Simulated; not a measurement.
# YSn3 (Fm-3m): test of the smearing width

How much does the smearing width move the energy of YSn3 (Fm-3m)? Aim: a test of the smearing width, for YSn3 (Fm-3m), run from a script.

Computed with an electronic-structure code through its Python package. Level of theory: DFT PBEsol, plane waves, PAW.

### Step 1. The system

The structure is cubic, space group Fm-3m (No. 225). The conventional cell has a = 7.642 Å, b = 7.642 Å, c = 7.642 Å, α = 90.00°, β = 90.00°, γ = 90.00°. Y (site symmetry m-3m) has 8 Sn at 3.31 Å as nearest neighbours. Sn (site symmetry m-3m) has 8 Sn at 3.31 Å as nearest neighbours. Sn (site symmetry -43m) is surrounded by 4 Y at 3.31 Å and 4 Sn at 3.31 Å.

The script holds or builds the structure itself.

### Step 2. The code

ysn3_smear.py

```python
"""How the energy of YSn3 depends on the smearing."""

import logging
import sys
import warnings

import dft as az
import matplotlib.pyplot as plt

logging.basicConfig(stream=sys.stdout, format="[%(levelname)s] %(message)s")
log = logging.getLogger("run")
log.setLevel(logging.INFO)


def main() -> None:
    warnings.simplefilter("ignore", az.DeckWarning)

    system = (
        az.Lattice.fcc(7.641576)
        .space_group(225)
        .atom("Y", (0.0, 0.0, 0.0))
        .atom("Sn", (0.5, 0.0, 0.0))
        .atom("Sn", (0.25, 0.75, 0.75))
        .primitive()
    )

    setup = system.calculation()
    setup = setup.functional(az.Functional.PBESOL)
    setup = setup.kpoints(mesh=(5, 5, 5))
    setup = setup.stress()

    rows = []
    for value in [0.25, 0.15, 0.1, 0.05, 0.025]:
        rep = setup.occupations("cold", width=value).run(threads=1).report
        rows.append((value, rep["free_energy_ev"] / len(rep["lattice"]["sites"]), rep["n_iterations"], sum(rep["stress_gpa"][i][i] for i in range(3)) / 3, rep["n_kpoints"]))

    log.info("  width (eV)   F/atom (eV)    iterations       P (GPa)      k-points")
    for row in rows:
        log.info(f"{str(row[0]):>12s}  {row[1]:12.5f}  {row[2]:12d}  {row[3]:12.3f}  {row[4]:12d}")

    # differences from the last row
    for row in rows[:-1]:
        shift = 1000 * (row[1] - rows[-1][1])
        log.info(f"{row[0]}: {shift:+.2f} meV/atom" + ("  (within 2 meV)" if abs(shift) < 2 else ""))
    plt.figure(figsize=(4.5, 3))
    plt.plot([str(row[0]) for row in rows], [1000 * (row[1] - rows[-1][1]) for row in rows], "o-")
    plt.xlabel("width (eV)")
    plt.ylabel("F - F(last) (meV/atom)")
    plt.tight_layout()
    plt.savefig("smear.png", dpi=100)


if __name__ == "__main__":
    main()
```

### Step 3. The calls as engine input

The engine receives this input (first run):

```yaml
crystal:
  lattice:
    bravais: fcc
    a: 7.641576
  space_group: 225
  atoms:
    - { symbol: "Y", position: [0.0, 0.0, 0.0] }
    - { symbol: Sn, position: [0.5, 0.0, 0.0] }
    - { symbol: Sn, position: [0.25, 0.75, 0.75] }
  reduce_to_primitive: true
kpoints:
  mp_grid:
    grid: [5, 5, 5]
hamiltonian:
  xc: pbesol
scf:
  occupations:
    method: cold
    width: 0.25
output:
  stress: true
```

### Step 4. Running it

The run is started by

```
python ysn3_smear.py
```

The program printed:

```text
[INFO]   width (eV)   F/atom (eV)    iterations       P (GPa)      k-points
[INFO]         0.25   -5411.32992             6        -2.374            10
[INFO]         0.15   -5411.32621             6        -2.377            10
[INFO]          0.1   -5411.32547             6        -2.399            10
[INFO]         0.05   -5411.32592             6        -2.471            10
[INFO]        0.025   -5411.32594             6        -2.434            10
[INFO] 0.25: -3.98 meV/atom
[INFO] 0.15: -0.27 meV/atom  (within 2 meV)
[INFO] 0.1: +0.47 meV/atom  (within 2 meV)
[INFO] 0.05: +0.02 meV/atom  (within 2 meV)
```

It took 10 s on 1 thread of Arm Neoverse V2, shared host; peak memory 0.47 GiB.

### Step 5. Inputs of later runs

The engine's inputs for some of the other runs:

Run 2, against run 1:

```diff
@@ -19 +19 @@
-    width: 0.25
+    width: 0.15
```

Run 3, against run 1:

```diff
@@ -19 +19 @@
-    width: 0.25
+    width: 0.1
```

Run 4, against run 1:

```diff
@@ -19 +19 @@
-    width: 0.25
+    width: 0.05
```

### Step 6. The runs side by side

One row for each of the 5 runs:

| run | width (eV) | energy from run 5 (meV/atom) | the same at zero width (meV/atom) | pressure (GPa) | SCF cycles | CPU time (s) |
| --- | --- | --- | --- | --- | --- | --- |
| 1 | 0.25 | -3.98 | -0.57 | -2.37 | 6 | 1.8 |
| 2 | 0.15 | -0.27 | 0.94 | -2.38 | 6 | 1.7 |
| 3 | 0.1 | 0.47 | 0.47 | -2.40 | 6 | 1.6 |
| 4 | 0.05 | 0.02 | -0.31 | -2.47 | 6 | 1.6 |
| 5 | 0.025 | 0.00 | 0.00 | -2.43 | 6 | 1.6 |

Energies are free energies F = E - TS of the smeared occupations. 

### Step 7. Results

```
                              quantity           value
                         runs compared               5
       last run but one, from the last  +0.02 meV/atom
within 5 meV/atom of the last run from            0.25
```

In words: Going from 0.025 to 0.25 eV changes F by -4.0 meV an atom. This scheme is built to cancel the term in the square of the width, but that needs a smooth density of states and a fine mesh, and here a sizeable shift remains. The pressure moves from -2.43 to -2.37 GPa. Notes:
- For a metal this k-point mesh is coarse: on a finer one energies can move by several to tens of meV an atom and pressures by half a GPa or more, differences at one mesh by less.
- The narrowest width needs the finest mesh, so the last row is no converged reference.
- Pressure is positive in compression.
- The structure comes from a database of computed cells and needn't be a stable or known phase.
